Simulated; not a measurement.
# Re4Au: from a guess to a relaxed structure, part 2 of 2

The task: take a trial cell of Re4Au to zero force and stress.

DFT PBE, scalar-relativistic, plane waves, PAW. Earlier steps stand in the parts before.

## 4. Spin check on a coarse mesh

Contents of input.yaml:

```yaml
crystal:
  lattice:
    - [-2.8993249505, 2.8993249505, 2.8993249505]
    - [2.8993249505, -2.8993249505, 2.8993249505]
    - [2.8993249505, 2.8993249505, -2.8993249505]
  atoms:
    - { symbol: Re, position: [0.0, 0.0, 0.5], spin: 1.0 }
    - { symbol: Re, position: [0.5, 0.0, 0.0], spin: 1.0 }
    - { symbol: Re, position: [0.0, 0.5, 0.0], spin: 1.0 }
    - { symbol: Re, position: [0.5, 0.5, 0.5], spin: 1.0 }
    - { symbol: Au, position: [0.0, 0.0, 0.0] }
basis:
  ecutwfc: 420
kpoints:
  mp_grid: { grid: [4, 4, 4] }
hamiltonian:
  xc: pbe
scf:
  occupations: { method: gaussian, width: 0.1 }
  lower_state_search: "off"
output:
  forces: true
  stress: true
  eigenvalues: true
  populations: true
magnetization:
  spin_polarized: true
```

Run with:

```bash
$ dft run input.yaml --threads 1 --pin off --max-ram 2560MiB --backend cpu --events-out ev --progress --plain --runs-dir out
```

Standard output, shortened:

```text
[...]
SCF converged after 16 iterations
Magnetization: 0.0000 μB (39.5000 up, 39.5000 down)
Absolute magnetization: 0.0000 μB (∫|ρ↑−ρ↓|, with the PAW one-centre terms)
Spin contamination: 0.0000 ħ² per cell (⟨S²⟩ above its minimum at these occupations)
Per-site moments (μB) at R_I (Å): [(4.083729006873822e-6, 1.0357417376456124), (4.083729006669618e-6, 1.0357417376456124), (4.0837290071924385e-6, 1.0357417376456124), (4.083729006829664e-6, 1.0357417376456124), (1.702882248853455e-7, 1.0357417376456124)]
Free energy (F): -56610.319151 eV
[...]
E sigma→0 (E₀):  -56610.302145 eV
Entropy (-TS):   -0.034012 eV (-6.802 meV/atom)
Fermi energy:    17.534679 eV
[...]
--- Forces (eV/Å), atoms counted from 1 ---
  atom   1  Re     0.00000000    -0.00000000    -0.00000000
  atom   2  Re     0.00000000    -0.00000000    -0.00000000
  atom   3  Re     0.00000000    -0.00000000     0.00000000
  atom   4  Re     0.00000000     0.00000000     0.00000000
  atom   5  Au    -0.00000000     0.00000000     0.00000000
[...]
--- Stress (GPa, compression-positive) ---
       -0.062044       0.000000      -0.000000
       -0.000000      -0.062044       0.000000
        0.000000      -0.000000      -0.062044
  P = ⅓ Tr σ = -0.0620 GPa (-0.620 kbar)
--- Band table (eV; the first three rows and the last of 16) ---
[...]
--- Löwdin populations: 5 sites ---
  site symbol       q [e]    m [muB]
     0     Re     14.9684     0.0000
     1     Re     14.9684     0.0000
     2     Re     14.9684     0.0000
     3     Re     14.9684     0.0000
     4     Au     18.3862     0.0000
  spilling = 0.009369 (of n_electrons = 79.000000)
```

It took 7.9 s on 1 thread of Intel Xeon Platinum 8259CL at 2.50GHz (Skylake/Cascade Lake), shared host; peak memory 0.44 GiB.

Per atom:

| atom | Löwdin electrons |
| --- | --- |
| Re1 | 14.97 |
| Re2 | 14.97 |
| Re3 | 14.97 |
| Re4 | 14.97 |
| Au5 | 18.39 |

The Löwdin counts miss 0.74 of the 79 electrons, which the atomic orbitals do not span, so they are no charges.

The same cell is solved with trial moments on Re. The largest site moment that stays is 0.00 μB and the cell's total 0.00 μB. The workflow keeps spin only above 0.25 μB on a site, so the next run goes without spin.

## 5. Final relaxation

The end of the coarse run is made exact in the group found at a tolerance of 0.06 Å and reduced to its primitive cell.

Contents of input.yaml:

```yaml
crystal:
  lattice:
    - [-2.8993249505, 2.8993249505, 2.8993249505]
    - [2.8993249505, -2.8993249505, 2.8993249505]
    - [2.8993249505, 2.8993249505, -2.8993249505]
  atoms:
    - { symbol: Re, position: [0.0, 0.0, 0.5] }
    - { symbol: Re, position: [0.5, 0.0, 0.0] }
    - { symbol: Re, position: [0.0, 0.5, 0.0] }
    - { symbol: Re, position: [0.5, 0.5, 0.5] }
    - { symbol: Au, position: [0.0, 0.0, 0.0] }
basis:
  ecutwfc: 420
kpoints:
  mp_grid: { grid: [10, 10, 10] }
hamiltonian:
  xc: pbe
scf:
  occupations: { method: gaussian, width: 0.1 }
output:
  forces: true
  stress: true
  eigenvalues: true
relax:
  adjacent_minimum: "off"
  f_tol: 0.01
  max_steps: 80
  cell: { stress_tol: 0.05 }
```

Run with:

```bash
$ dft run input.yaml --threads 1 --pin off --max-ram 2560MiB --backend cpu --events-out ev --progress --plain --runs-dir out
```

Standard output:

```text
Warning: RAYON_NUM_THREADS=1 ignored (pool sized by the plan → 1); use --threads N
[... 9 set-up lines as earlier in the session ...]
Crystal: 5 atoms, lattice volume = 97.488 Å³
Basis set: ecut = 420 eV, 1865 PW (Γ), exchange–correlation on 72×72×72 points (8 copies of the dense FFT grid, shifted against one another)
Bands: 48, of which v1, the nominal top of the filled ones, is band 40 counted from 1 (39 counted from 0)
[... 1 set-up line as earlier in the session ...]
Space group: Im-3m (ITA 229), of the structure as read, at distance tolerance 4.6e-5 Å
k-points: 47 of 1000
[... 8 set-up lines as earlier in the session ...]
SCF iter   1: F=—  HF=-56610.300568 eV  |F-HF|=—  |Δ(HF+E_count)|=         —  Δρ=9.10e-3  dr2=5.54e-2  ethr=1.77e-3  ⟨swp⟩=5.0  Hψ=7419  notcnv=0
preconditioner: auto → Kerker (q_TF=auto, 2.634 Å⁻¹)  [metal: Δε(μ)=0.007 eV  Ē_g=4.941 eV  σ=0.100 eV  W_gap=0.04  n_scr=18 (ndim 8)  ℏωp=23.5 eV  f_vac=0.001  D(μ)=9.30/eV (n_scr^D=134)]
SCF iter   2: F=—  HF=-56610.293137 eV  |F-HF|=—  |Δ(HF+E_count)|=   7.43e-3  Δρ=4.06e-3  dr2=9.76e-3  ethr=7.02e-5  ⟨swp⟩=2.0  Hψ=2853  notcnv=0
SCF iter   3: F=—  HF=-56610.292742 eV  |F-HF|=—  |Δ(HF+E_count)|=   3.95e-4  Δρ=7.03e-4  dr2=2.07e-4  ethr=1.24e-5  ⟨swp⟩=2.0  Hψ=2981  notcnv=0
SCF iter   4: F=—  HF=-56610.292936 eV  |F-HF|=—  |Δ(HF+E_count)|=   1.93e-4  Δρ=1.34e-4  dr2=1.43e-5  ethr=2.62e-7  ⟨swp⟩=2.0  Hψ=4012  notcnv=0
SCF iter   5: F=—  HF=-56610.292947 eV  |F-HF|=—  |Δ(HF+E_count)|=   1.13e-5  Δρ=4.24e-5  dr2=1.63e-6  ethr=1.81e-8  ⟨swp⟩=2.0  Hψ=2957  notcnv=0
SCF iter   6: F=-56610.292949 eV  HF=-56610.292949 eV  |F-HF|=1.10e-8  |Δ(HF+E_count)|=   1.74e-6  Δρ=9.41e-6  dr2=9.00e-8  ethr=1.27e-10  ⟨swp⟩=6.5  Hψ=9913  notcnv=0
SCF 1 converged in 6 iterations: F = -56610.292949 eV  dr2 = 9.00e-8
relax step   1: F+E_penalty+E_count = -56610.29294882 eV  Δ(F+E_penalty+E_count) = +0.000e0 eV  max|allowed force component| = 2.390e-28 eV/Å  Δτ_max = 0.0000 Å  P = -0.151 GPa  Ω = 97.488 Å³  (6 SCF iters, dr2 threshold 1.00e-7 eV, accepted)
Crystal: 5 atoms, lattice volume = 97.296 Å³
[... 2 set-up lines as earlier in the session ...]
iter 1 solved again at ethr=1.73e-7 eV; its pass at ethr=3.10e-3 eV (dr2=1.37e-4 eV) is discarded
SCF iter   1: F=—  HF=-56610.293041 eV  |F-HF|=—  |Δ(HF+E_count)|=         —  Δρ=2.85e-4  dr2=1.73e-4  ethr=1.73e-7  ⟨swp⟩=2.0  Hψ=8707  notcnv=0
preconditioner: auto → Kerker (q_TF=auto, 2.635 Å⁻¹)  [metal: Δε(μ)=0.010 eV  Ē_g=4.921 eV  σ=0.100 eV  W_gap=0.05  n_scr=18 (ndim 8)  ℏωp=23.5 eV  f_vac=0.000  D(μ)=9.61/eV (n_scr^D=134)]
SCF iter   2: F=—  HF=-56610.293019 eV  |F-HF|=—  |Δ(HF+E_count)|=   2.16e-5  Δρ=1.44e-4  dr2=4.67e-5  ethr=1.73e-7  ⟨swp⟩=2.0  Hψ=2405  notcnv=0
SCF iter   3: F=—  HF=-56610.293012 eV  |F-HF|=—  |Δ(HF+E_count)|=   7.36e-6  Δρ=3.25e-5  dr2=1.68e-6  ethr=5.91e-8  ⟨swp⟩=2.0  Hψ=2954  notcnv=0
iter 4 did not close the SCF: its close was put off for the readings that it lacked (scf_convergence_deferred on its scf_iter line)
SCF iter   4: F=-56610.293011 eV  HF=-56610.293011 eV  |F-HF|=1.98e-8  |Δ(HF+E_count)|=   4.04e-7  Δρ=5.87e-6  dr2=4.24e-8  ethr=2.12e-9  ⟨swp⟩=2.0  Hψ=4061  notcnv=0
iter 5 did not close the SCF: its close was put off for the readings that it lacked (scf_convergence_deferred on its scf_iter line)
SCF iter   5: F=-56610.293011 eV  HF=-56610.293011 eV  |F-HF|=1.62e-9  |Δ(HF+E_count)|=   7.81e-9  Δρ=1.47e-6  dr2=3.52e-9  ethr=5.37e-11  ⟨swp⟩=2.0  Hψ=2915  notcnv=0
SCF iter   6: F=-56610.293011 eV  HF=-56610.293011 eV  |F-HF|=8.73e-11  |Δ(HF+E_count)|=  3.42e-10  Δρ=4.35e-7  dr2=2.73e-10  ethr=4.46e-12  ⟨swp⟩=1.6  Hψ=5607  notcnv=0
SCF 2 converged in 6 iterations: F = -56610.293011 eV  dr2 = 2.73e-10
relax step   2: F+E_penalty+E_count = -56610.29301118 eV  Δ(F+E_penalty+E_count) = -6.236e-5 eV  max|allowed force component| = 8.751e-29 eV/Å  Δτ_max = 0.0000 Å  P = +0.261 GPa  Ω = 97.296 Å³  energy of the carried Pulay correction = +1.278e-4 eV  (6 SCF iters, dr2 threshold 5.67e-8 eV, rejected (line search))
Crystal: 5 atoms, lattice volume = 97.417 Å³
iter 1 solved again at ethr=6.98e-8 eV; its pass at ethr=3.10e-3 eV (dr2=5.52e-5 eV) is discarded
SCF iter   1: F=—  HF=-56610.293038 eV  |F-HF|=—  |Δ(HF+E_count)|=         —  Δρ=1.81e-4  dr2=6.96e-5  ethr=6.98e-8  ⟨swp⟩=2.0  Hψ=8703  notcnv=0
preconditioner: auto → Kerker (q_TF=auto, 2.635 Å⁻¹)  [metal: Δε(μ)=0.009 eV  Ē_g=4.918 eV  σ=0.100 eV  W_gap=0.05  n_scr=18 (ndim 8)  ℏωp=23.5 eV  f_vac=0.000  D(μ)=9.59/eV (n_scr^D=134)]
SCF iter   2: F=—  HF=-56610.293037 eV  |F-HF|=—  |Δ(HF+E_count)|=   1.42e-6  Δρ=9.15e-5  dr2=1.87e-5  ethr=6.98e-8  ⟨swp⟩=2.0  Hψ=2404  notcnv=0
SCF iter   3: F=—  HF=-56610.293024 eV  |F-HF|=—  |Δ(HF+E_count)|=   1.28e-5  Δρ=2.08e-5  dr2=6.58e-7  ethr=2.37e-8  ⟨swp⟩=2.0  Hψ=2963  notcnv=0
SCF iter   4: F=—  HF=-56610.293029 eV  |F-HF|=—  |Δ(HF+E_count)|=   4.76e-6  Δρ=3.62e-6  dr2=1.47e-8  ethr=8.33e-10  ⟨swp⟩=2.0  Hψ=4074  notcnv=0
SCF iter   5: F=—  HF=-56610.293029 eV  |F-HF|=—  |Δ(HF+E_count)|=   2.52e-9  Δρ=8.52e-7  dr2=1.09e-9  ethr=1.86e-11  ⟨swp⟩=2.0  Hψ=3654  notcnv=0
SCF iter   6: F=—  HF=-56610.293029 eV  |F-HF|=—  |Δ(HF+E_count)|=  1.46e-10  Δρ=2.32e-7  dr2=7.46e-11  ethr=1.38e-12  ⟨swp⟩=2.0  Hψ=3089  notcnv=0
SCF iter   7: F=-56610.293029 eV  HF=-56610.293029 eV  |F-HF|=0.00e0  |Δ(HF+E_count)|=  7.28e-12  Δρ=5.11e-8  dr2=2.72e-12  ethr=1.00e-12  ⟨swp⟩=4.0  Hψ=7103  notcnv=0
SCF 3 converged in 7 iterations: F = -56610.293029 eV  dr2 = 2.72e-12
relax step   3: F+E_penalty+E_count = -56610.29302885 eV  Δ(F+E_penalty+E_count) = -8.003e-5 eV  max|allowed force component| = 2.311e-29 eV/Å  Δτ_max = 0.0000 Å  P = -0.000 GPa  Ω = 97.417 Å³  energy of the carried Pulay correction = +4.684e-5 eV  (7 SCF iters, accepted)
[... 1 set-up line as earlier in the session ...]
iter 1 solved again at ethr=8.88e-8 eV; its pass at ethr=3.10e-3 eV (dr2=7.01e-5 eV) is discarded
SCF iter   1: F=—  HF=-56610.292965 eV  |F-HF|=—  |Δ(HF+E_count)|=         —  Δρ=2.99e-6  dr2=1.61e-9  ethr=8.88e-8  ⟨swp⟩=3.4  Hψ=13626  notcnv=0
eigensolver tolerance schedule: the retry pair's looser diagonalisation over-reported the residual by 43633.68 of it (diagonalisation noise at an unbounded share of the residual, at the tolerance the schedule requests for it); recorded, not acted on — ethr = c·dr2/N_el stays at c = 1.0e-1
preconditioner: auto → Kerker (q_TF=auto, 2.635 Å⁻¹)  [metal: Δε(μ)=0.009 eV  Ē_g=4.917 eV  σ=0.100 eV  W_gap=0.05  n_scr=18 (ndim 8)  ℏωp=23.5 eV  f_vac=0.000  D(μ)=9.60/eV (n_scr^D=134)]
SCF iter   2: F=—  HF=-56610.292974 eV  |F-HF|=—  |Δ(HF+E_count)|=   8.83e-6  Δρ=1.62e-6  dr2=4.70e-10  ethr=2.03e-12  ⟨swp⟩=4.0  Hψ=5926  notcnv=0
iter 3 did not close the SCF: its close was put off for the readings that it lacked (scf_convergence_deferred on its scf_iter line)
SCF iter   3: F=-56610.292974 eV  HF=-56610.292974 eV  |F-HF|=0.00e0  |Δ(HF+E_count)|=  2.18e-11  Δρ=5.38e-7  dr2=4.33e-11  ethr=1.00e-12  ⟨swp⟩=2.1  Hψ=4029  notcnv=0
iter 4 did not close the SCF: its close was put off for the readings that it lacked (scf_convergence_deferred on its scf_iter line)
SCF iter   4: F=-56610.292974 eV  HF=-56610.292974 eV  |F-HF|=0.00e0  |Δ(HF+E_count)|=  1.46e-11  Δρ=5.96e-8  dr2=1.54e-12  ethr=1.00e-12  ⟨swp⟩=1.0  Hψ=2256  notcnv=0
iter 5 did not close the SCF: its close was put off for the readings that it lacked (scf_convergence_deferred on its scf_iter line)
SCF iter   5: F=-56610.292974 eV  HF=-56610.292974 eV  |F-HF|=0.00e0  |Δ(HF+E_count)|=  1.46e-11  Δρ=1.35e-8  dr2=3.05e-13  ethr=1.00e-12  ⟨swp⟩=1.0  Hψ=2256  notcnv=0
iter 6 did not close the SCF: its close was put off for the readings that it lacked (scf_convergence_deferred on its scf_iter line)
SCF iter   6: F=-56610.292974 eV  HF=-56610.292974 eV  |F-HF|=7.28e-12  |Δ(HF+E_count)|=  2.18e-11  Δρ=7.21e-9  dr2=8.44e-14  ethr=1.00e-12  ⟨swp⟩=1.0  Hψ=2256  notcnv=0
SCF iter   7: F=-56610.292974 eV  HF=-56610.292974 eV  |F-HF|=2.91e-11  |Δ(HF+E_count)|=  2.91e-11  Δρ=4.47e-9  dr2=2.63e-14  ethr=1.00e-12  ⟨swp⟩=1.0  Hψ=4700  notcnv=0
SCF 4 converged in 7 iterations: F = -56610.292974 eV  dr2 = 2.63e-14
relax step   4: F+E_penalty+E_count = -56610.29297422 eV  Δ(F+E_penalty+E_count) = +5.463e-5 eV  max|allowed force component| = 1.286e-29 eV/Å  Δτ_max = 0.0000 Å  P = -0.000 GPa  Ω = 97.417 Å³  stress off target by 1.15e-4 GPa  SCF on the basis re-selected at this cell (its energy is not comparable with the rows above)  (7 SCF iters)
basis re-selected at this cell: Δ(F+E_penalty+E_count) = +5.463e-5 eV, ΔP = +0.000 GPa vs the last step (what re-selecting the basis moved, of the pressure what is left beyond the Pulay correction that the steps carried, after the strain that the cell walked since its last selection, with what the two solves' SCF thresholds leave and, on support functions, any second-order correction that the steps lacked; it is no measure of the basis error at this ecutwfc). This SCF's stress stands 1.15e-4 GPa from its target on what of the cell is left free (relax.cell.stress_tol is 5.00e-2 GPa) and its largest allowed force component is 1.29e-29 eV/Å (relax.f_tol is 1.00e-2 eV/Å): within both
SCF converged after 7 iterations
Free energy (F): -56610.292974 eV
Harris-Foulkes:  -56610.292974 eV  (|F-HF|=2.91e-11)
Internal energy: -56610.244982 eV  (E = F + TS)
E sigma→0 (E₀):  -56610.268978 eV
Entropy (-TS):   -0.047992 eV (-9.598 meV/atom)
Fermi energy:    17.516234 eV
--- Per-component energies (eV) ---
  E_band       = -976.076307
  E_kinetic    = 2748.153592
  E_local      = -7110.169037  (includes V_loc(G=0)·N_el)
  E_nonlocal   = 276.293346
  E_hartree    = 2759.677909
  E_xc         = -1831.884783
  E_vxc        = -1476.289473  (∫ρ·V_xc dr)
  E_paw        = -44342.578906  (= ΣΔE_a)
  E_vpaw       = -933.421691  (= ΣTr[D̂ρ^β])
  E_aug_tail   = 0.001150  (compensation charges beyond the density's cutoff)
  E_ewald      = -9109.738254
  E_smearing   = -0.047992  (= −TS)
  E_closure    = 0.000000  (closes the sum)
  Σ components = -56610.292974   (vs F -56610.292974, Δ=0.00e0)
--- Forces (eV/Å), atoms counted from 1 ---
  atom   1  Re     0.00000000     0.00000000     0.00000000
  atom   2  Re     0.00000000     0.00000000    -0.00000000
  atom   3  Re     0.00000000    -0.00000000     0.00000000
  atom   4  Re     0.00000000     0.00000000     0.00000000
  atom   5  Au     0.00000000     0.00000000    -0.00000000
  max |Σ_I F_I| component: 5.84e-29 eV/Å
--- Stress (GPa, compression-positive) ---
       -0.000115       0.000000      -0.000000
        0.000000      -0.000115      -0.000000
       -0.000000      -0.000000      -0.000115
  P = ⅓ Tr σ = -0.0001 GPa (-0.001 kbar)
--- Band table (eV; the first three rows and the last of 47) ---
  k-point 0: bands = ["-89.8908", "-62.5967", "-62.5586", "-62.5586", "-62.5586", "-41.3665", "-41.3665", "-41.3665", "-24.6668", "-24.6668", "-24.6668", "-24.5724", "-24.5724", "-24.5724", "-24.3080", "-24.2690", "-24.2690", "-24.2690", "-24.1748", "-24.1748", "7.9503", "9.3647", "9.3647", "9.3647", "9.9348", "9.9348", "12.2928", "13.8362", "13.8362", "15.2966", "15.2966", "15.2966", "16.1744", "16.1744", "17.7076", "17.7076", "17.7076", "18.8843", "18.8843", "18.8843", "19.0543", "19.0543", "19.0543", "20.3442", "20.3442", "20.3442", "20.8039", "20.8039"]
  k-point 1: bands = ["-89.8908", "-62.5958", "-62.5596", "-62.5586", "-62.5586", "-41.3665", "-41.3661", "-41.3658", "-24.6666", "-24.6633", "-24.6585", "-24.5687", "-24.5683", "-24.5628", "-24.3162", "-24.2784", "-24.2772", "-24.2675", "-24.1846", "-24.1790", "8.0685", "9.3908", "9.4161", "9.4727", "9.9873", "9.9934", "12.3736", "13.8986", "13.9037", "15.2177", "15.3171", "15.3685", "16.0725", "16.1184", "17.4698", "17.4957", "17.6649", "18.3166", "18.4775", "18.7560", "18.9582", "18.9774", "19.0714", "19.8352", "19.9613", "20.2257", "20.2768", "20.4902"]
  k-point 2: bands = ["-89.8908", "-62.5931", "-62.5623", "-62.5587", "-62.5586", "-41.3665", "-41.3651", "-41.3638", "-24.6667", "-24.6550", "-24.6339", "-24.5560", "-24.5545", "-24.5346", "-24.3406", "-24.3048", "-24.3008", "-24.2629", "-24.2129", "-24.1898", "8.3802", "9.4604", "9.5914", "9.7832", "10.1382", "10.1582", "12.6057", "14.0716", "14.0956", "14.9344", "15.3823", "15.5458", "15.7378", "15.9811", "16.8143", "17.1227", "17.3935", "17.5152", "18.1560", "18.3421", "18.3753", "18.3869", "18.8743", "19.1895", "19.2354", "19.7040", "20.4495", "20.4499"]
  k-point 46: bands = ["-89.8907", "-62.5781", "-62.5781", "-62.5781", "-62.5397", "-41.3585", "-41.3585", "-41.3585", "-24.7884", "-24.6155", "-24.6155", "-24.6085", "-24.6085", "-24.6085", "-24.2839", "-24.2839", "-24.2839", "-24.2055", "-24.2055", "-24.2055", "11.2200", "11.2200", "11.2508", "11.2508", "11.2508", "12.0677", "12.0677", "12.0677", "12.6803", "14.2205", "14.2205", "14.2205", "14.2433", "14.2433", "14.2433", "16.7600", "16.7600", "16.7600", "17.3016", "17.3016", "17.3016", "17.5283", "17.5283", "18.6554", "19.6111", "19.6111", "21.0498", "21.0498"]
--- Relaxed structure (3 steps of the walk, 2 accepted, 1 SCFs on fresh bases) ---
  F+E_penalty+E_count = -56610.29297422 eV   max|allowed force component| = 1.286e-29 eV/Å   (the final SCF, on the basis selected at the relaxed cell)
  cell:  # Å, volume = 97.4175 Å³
    - [-2.8986267037374778, 2.8986267037374778, 2.8986267037374778]
    - [2.8986267037374778, -2.8986267037374778, 2.8986267037374778]
    - [2.8986267037374778, 2.8986267037374778, -2.8986267037374778]
  atoms:
    - { symbol: Re, position: [0.0, 0.0, 0.5] }
    - { symbol: Re, position: [0.5, 0.0, 0.0] }
    - { symbol: Re, position: [0.0, 0.5, 0.0] }
    - { symbol: Re, position: [0.5, 0.5, 0.5] }
    - { symbol: Au, position: [-3.5242001075479165e-48, 2.570148792718873e-46, 2.600356222212141e-46] }
```

It took 40 s on 1 thread of Intel Xeon Platinum 8259CL at 2.50GHz (Skylake/Cascade Lake), shared host; peak memory 0.52 GiB.

Relaxation path:

```csv
step,E - E(step 1) (eV/cell),largest force component (eV/Å),pressure (GPa),volume (Å³)
1,0.0000,0.0000,-0.15,97.49
2,-0.0001,0.0000,0.26,97.30
3,-0.0001,0.0000,0.00,97.42
4,0.0000,0.0000,0.00,97.42
```

Step 1 is the start. Step 4 repeats the geometry before it on a plane-wave basis chosen anew for that cell, so its energy need not be comparable with the rows above. Step 2 was tried and not accepted.

Lengths and angles in the start's conventional setting:

|  | before | after | change |
| --- | --- | --- | --- |
| a (Å) | 5.799 | 5.797 | 0.0 % |
| b (Å) | 5.799 | 5.797 | 0.0 % |
| c (Å) | 5.799 | 5.797 | 0.0 % |
| volume (Å³/atom) | 19.50 | 19.48 | -0.1 % |
| shortest distance (Å) | 2.511 | 2.510 | 0.0 % |
| space group (0.01 Å) | Im-3m | Im-3m | same |

Forces and stress were held to the start's 48 operations: a distortion of lower symmetry was not tested.

## 6. Variant: accuracy low, ecutwfc left out

Contents of input.yaml:

```yaml
crystal:
  lattice:
    - [-2.8986267037, 2.8986267037, 2.8986267037]
    - [2.8986267037, -2.8986267037, 2.8986267037]
    - [2.8986267037, 2.8986267037, -2.8986267037]
  atoms:
    - { symbol: Re, position: [0.0, 0.0, 0.5] }
    - { symbol: Re, position: [0.5, 0.0, 0.0] }
    - { symbol: Re, position: [0.0, 0.5, 0.0] }
    - { symbol: Re, position: [0.5, 0.5, 0.5] }
    - { symbol: Au, position: [0.0, 0.0, 0.0] }
kpoints:
  mp_grid: { grid: [10, 10, 10] }
hamiltonian:
  xc: pbe
scf:
  occupations: { method: gaussian, width: 0.1 }
output:
  forces: true
  eigenvalues: true
  stress: true
accuracy: low
```

Run with:

```bash
$ dft run input.yaml --threads 1 --pin off --max-ram 2560MiB --backend cpu --events-out ev --progress --plain --runs-dir out
```

Standard output, shortened:

```text
Warning: RAYON_NUM_THREADS=1 ignored (pool sized by the plan → 1); use --threads N
[...]
[... 4 set-up lines as earlier in the session ...]
[...]
Crystal: 5 atoms, lattice volume = 97.417 Å³
Basis set: ecut = 420 eV, 1865 PW (Γ), exchange–correlation on 72×72×72 points (8 copies of the dense FFT grid, shifted against one another)
Bands: 48, of which v1, the nominal top of the filled ones, is band 40 counted from 1 (39 counted from 0)
[... 2 set-up lines as earlier in the session ...]
k-points: 47 of 1000
[...]
SCF iter   1: F=—  HF=-56610.300644 eV  |F-HF|=—  |Δ(HF+E_count)|=         —  Δρ=9.11e-3  dr2=5.56e-2  ethr=1.77e-3  ⟨swp⟩=5.0  Hψ=7424  notcnv=0
[...]
SCF iter   6: F=-56610.292974 eV  HF=-56610.292974 eV  |F-HF|=1.10e-8  |Δ(HF+E_count)|=   1.74e-6  Δρ=9.42e-6  dr2=8.98e-8  ethr=1.27e-10  ⟨swp⟩=6.5  Hψ=9924  notcnv=0
[...]
SCF converged after 6 iterations
Free energy (F): -56610.292974 eV
[...]
E sigma→0 (E₀):  -56610.268978 eV
Entropy (-TS):   -0.047992 eV (-9.598 meV/atom)
Fermi energy:    17.516288 eV
[...]
--- Forces (eV/Å), atoms counted from 1 ---
  atom   1  Re     0.00000000    -0.00000000    -0.00000000
  atom   2  Re     0.00000000    -0.00000000    -0.00000000
  atom   3  Re     0.00000000    -0.00000000    -0.00000000
  atom   4  Re     0.00000000     0.00000000     0.00000000
  atom   5  Au    -0.00000000     0.00000000     0.00000000
[...]
--- Stress (GPa, compression-positive) ---
       -0.000154       0.000000       0.000000
       -0.000000      -0.000154       0.000000
        0.000000      -0.000000      -0.000154
  P = ⅓ Tr σ = -0.0002 GPa (-0.002 kbar)
--- Band table (eV; the first three rows and the last of 47) ---
[...]
```

Run time: 8.8 s. Hardware: 1 thread of Intel Xeon Platinum 8259CL at 2.50GHz (Skylake/Cascade Lake), shared host; peak memory 0.49 GiB.

| run | ending | energy change | pressure (GPa) | gap (eV) | force (eV/Å) | cycles | time |
| --- | --- | --- | --- | --- | --- | --- | --- |
| step 5 | converged | 0 | 0.0 | 0.00 | 0.00 | - | 40 s |
| variant | converged | 0.0 meV/atom | 0.0 | 0.00 | 0.00 | 6 | 8.8 s |

The changed keys (accuracy and ecutwfc) make no visible difference here (energy 0.0 meV/atom).

## 7. Summary of results

This closing draws on all 2 parts. Changes of volume or cell count from the first structure of part 1.

| quantity | value |
| --- | --- |
| symmetry at the end (tolerance 0.05 Å) | space group Im-3m (No. 229) |
| conventional cell | a = 5.797 Å, b = 5.797 Å, c = 5.797 Å, α = 90.00°, β = 90.00°, γ = 90.00° |
| volume | 19.48 Å³/atom |
| energy over the elements | +2.27 eV/atom |
| gap on the mesh | none (metal) |

**Reading.** The space group Im-3m (No. 229) is kept, and the volume per atom grows by 10.2 % from the first guess. The formation energy is positive, so the separate elements lie lower. No finished test with a distortion of lower symmetry is shown, so the end may be a saddle point. Spin-orbit coupling is left out for Au, Re. Other magnetic orders were not searched.
